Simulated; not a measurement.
# TbSnSe: from a guess to a relaxed structure, part 3 of 3

Where does this trial cell of TbSnSe go when cell and atoms are let free?

DFT PBE, scalar-relativistic, plane waves, PAW; 4f electrons in the core of a trivalent norm-conserving potential. The steps go on from the part before.

### Step 4. The same system, input altered

File input.yaml:

```yaml
crystal:
  lattice:
    - [4.9904235914, 0.0, 0.0]
    - [-2.4952117957, 4.3218336058, 0.0]
    - [0.0, 0.0, 3.5556210218]
  atoms:
    - { symbol: Tb, position: [0.6666666667, 0.3333333333, 0.0] }
    - { symbol: Sn, position: [0.0, 0.0, 0.5] }
    - { symbol: Se, position: [0.3333333333, 0.6666666667, 0.5] }
kpoints:
  mp_grid: { grid: [12, 12, 12] }
hamiltonian:
  xc: pbe
  pseudopotentials:
    kind: paw
    paw: { Tb: "pseudopotentials/pbe/nc/lanthanide_3plus/Tb.nc.paw" }
  hubbard: { sites: [{ species: Tb, l: f, u_eff: 6.0 }], double_counting: amf }
scf:
  occupations: { method: gaussian, width: 0.005 }
output:
  forces: true
  eigenvalues: true
  stress: true
```

On the command line:

```console
> dft run input.yaml --threads 1 --pin off --max-ram 2560MiB --backend cpu --events-out ev --progress --plain --runs-dir out
```

What it wrote:

```text
Error: inconsistent input (hamiltonian.hubbard.sites[].l, hamiltonian.hubbard.sites[].shell): hamiltonian.hubbard: the Tb pseudopotential carries no l=3 pseudo-atomic shell — pick an l its table provides
```

It took 0.12 s on 1 thread of Arm Neoverse V1, shared host; peak memory 0.081 GiB.

### Step 5. Reading the log

The run ended at the input check. Its message: «inconsistent input (hamiltonian.hubbard.sites[].l, hamiltonian.hubbard.sites[].shell): hamiltonian.hubbard: the Tb pseudopotential carries no l=3 pseudo-atomic shell — pick an l its table provides»

Look at the input: hamiltonian.hubbard.sites is [{species: Tb, l: f, u_eff: 6.0}]. The Hubbard term names a species or shell that the system's potentials don't have.

Fix: delete hamiltonian.hubbard.sites.

### Step 6. Second relaxation, mesh chosen anew

File input.yaml:

```yaml
crystal:
  lattice:
    - [4.9904235914, 0.0, 0.0]
    - [-2.4952117957, 4.3218336058, 0.0]
    - [0.0, 0.0, 3.5556210218]
  atoms:
    - { symbol: Tb, position: [0.6666666667, 0.3333333333, 0.0] }
    - { symbol: Sn, position: [0.0, 0.0, 0.5] }
    - { symbol: Se, position: [0.3333333333, 0.6666666667, 0.5] }
basis:
  ecutwfc: 690
kpoints:
  mp_grid: { grid: [12, 12, 14] }
hamiltonian:
  xc: pbe
  pseudopotentials:
    kind: paw
    paw: { Tb: "pseudopotentials/pbe/nc/lanthanide_3plus/Tb.nc.paw" }
scf:
  occupations: { method: gaussian, width: 0.1 }
output:
  forces: true
  stress: true
  eigenvalues: true
relax:
  adjacent_minimum: "off"
  f_tol: 0.01
  max_steps: 80
  cell: { stress_tol: 0.05 }
```

On the command line:

```console
> dft run input.yaml --threads 1 --pin off --max-ram 2560MiB --backend cpu --events-out ev --progress --plain --runs-dir out
```

What it wrote, shortened:

```text
Warning: RAYON_NUM_THREADS=1 ignored (pool sized by the plan → 1); use --threads N
Tb: read from a norm-conserving record beside PAW files; such a site has no one-centre terms, and under a hybrid no exact exchange with its core (scaled_semilocal), whatever hamiltonian.pseudopotentials.frozen_core_exchange says
[...]
[... 2 set-up lines as earlier in the session ...]
[...]
  cell:  # Å, volume = 76.6608 Å³
    - [4.98659399622992, 0.0, 3.0163124505973785e-34]
    - [-2.49329699811496, 4.318517079094075, 3.429302790889756e-20]
    - [2.1490889022206986e-34, 2.821325901359277e-20, 3.55987430022267]
  atoms:
    - { symbol: Tb, position: [0.6666666666666666, 0.33333333333333326, -5.980915256983799e-35] }
    - { symbol: Sn, position: [1.3705323735107215e-33, 1.5749743510057337e-33, 0.5] }
    - { symbol: Se, position: [0.33333333333333326, 0.6666666666666665, 0.5] }
```

Run time: 3.3 min. Hardware: 1 thread of Arm Neoverse V1, shared host; peak memory 0.73 GiB.

The steps of the relaxation:

```
step  energy from step 1 (eV/cell)  largest force component (eV/Å)  pressure (GPa)  volume (Å³)
   1                        0.0000                          0.0000           -0.03        76.69
   2                        0.0000                          0.0000            0.01        76.66
   3                        0.0000                          0.0000            0.01        76.66
```

Step 1 is the start. Step 3 repeats the geometry before it on a plane-wave basis chosen anew for that cell, so its energy need not be comparable with the rows above.

|  | before | after | change |
| --- | --- | --- | --- |
| a (Å) | 4.990 | 4.987 | -0.1 % |
| b (Å) | 4.990 | 4.987 | -0.1 % |
| c (Å) | 3.556 | 3.560 | +0.1 % |
| volume (Å³/atom) | 25.56 | 25.55 | 0.0 % |
| shortest distance (Å) | 2.881 | 2.879 | -0.1 % |
| space group (0.01 Å) | P-6m2 | P-6m2 | same |

Forces and stress were held to the start's 12 operations: a distortion of lower symmetry was not tested.

### Step 7. Results

This closing draws on all 3 parts. Changes of volume or cell count from the first structure of part 1.

```
                              quantity                                                                       value
symmetry at the end (tolerance 0.05 Å)                                                 space group P-6m2 (No. 187)
                     conventional cell  a = 4.987 Å, b = 4.987 Å, c = 3.560 Å, α = 90.00°, β = 90.00°, γ = 120.00°
                                volume                                                               25.55 Å³/atom
     energy over the elements, grey Sn                                                               -0.54 eV/atom
                       gap on the mesh                                                                none (metal)
```

What this shows: The space group P-6m2 (No. 187) is kept, and the volume per atom shrinks by 8.3 % from the first guess. It lies below the elements, which doesn't yet make it stable: competing phases were not computed in this session. No finished test with a distortion of lower symmetry is shown, so the end may be a saddle point. The runs treat Tb without spin-orbit coupling. The final runs have no spin polarisation, so a magnetic state may lie lower. The lanthanide's 4f electrons sit in the core of its potential, so it is trivalent by construction and shows no f bands or moments.
